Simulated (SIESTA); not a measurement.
**MoRu under changes of volume**

One of the cells (14.910 Å³/atom); the others are scaled copies at fixed shape and fractional positions:

```xyz
2
Lattice="2.7774 0.0000 0.0000 -1.3887 2.4053 0.0000 0.0000 0.0000 4.4637" Properties=species:S:1:pos:R:3 pbc="T T T"
Ru    0.0000    1.6035    2.2319
Mo    1.3887    0.8018    0.0000
```

The cell comes from a database or a generator and needn't be the stable form of this composition.

| Item | Value |
| --- | --- |
| Program | SIESTA 5.4.2 |
| Functional | LDA |
| Potentials or basis | PseudoDojo 0.4 standard (LDA files) |
| Basis | DZP (energy shift 0.003 Ry; two zetas on semicore shells) |
| Grid cutoff | 800 Ry |
| Energy shift | 0.003 Ry |
| k mesh | 11 × 11 × 6 |
| Occupations | fermi-dirac, width 0.05 eV |
| Spin | no spin polarisation |

```tsv
volume (Å³/atom)	energy over the lowest point (meV/atom)	pressure (GPa)
14.015	?	?
14.314	0.00	-1.6
14.612	8.86	-7.8
14.910	28.60	-13.3
15.208	57.95	-18.1
15.506	95.81	-22.4
15.805	141.22	-26.2
```

Question: What does the run at 14.015 Å³/atom give?

Answer: Energy over the lowest point 3.30 meV/atom; pressure 5.4 GPa.

Worked out: A Birch-Murnaghan fit of order 3 (a polynomial in V^(-2/3)) to the other rows has its minimum at 14.24 Å³/atom, just outside them, with B0 = V·E''(V) = 327 GPa and B' = 5.0 at fixed shape and positions, which overstates the stiffness. It gives 3.57 meV/atom at 14.015 Å³/atom, against the run's 3.30, and -dE/dV = 5.5 GPa, against 5.4.

Energies are extrapolated to zero smearing.

Caveats: the basis of atomic orbitals isn't converged, which shifts pressures, moduli and gaps.

Run times: 7 timed runs behind this (LDA single point; inputs of 2 atoms) needed 2.6 to 3 min of wall time each (median 2.8 min), on one thread of Intel Xeon Platinum 8259CL (Skylake/Cascade Lake). Launch command of the longest: `siesta < MoRu.fdf > MoRu.out 2>&1`. The hosts were shared with other jobs.
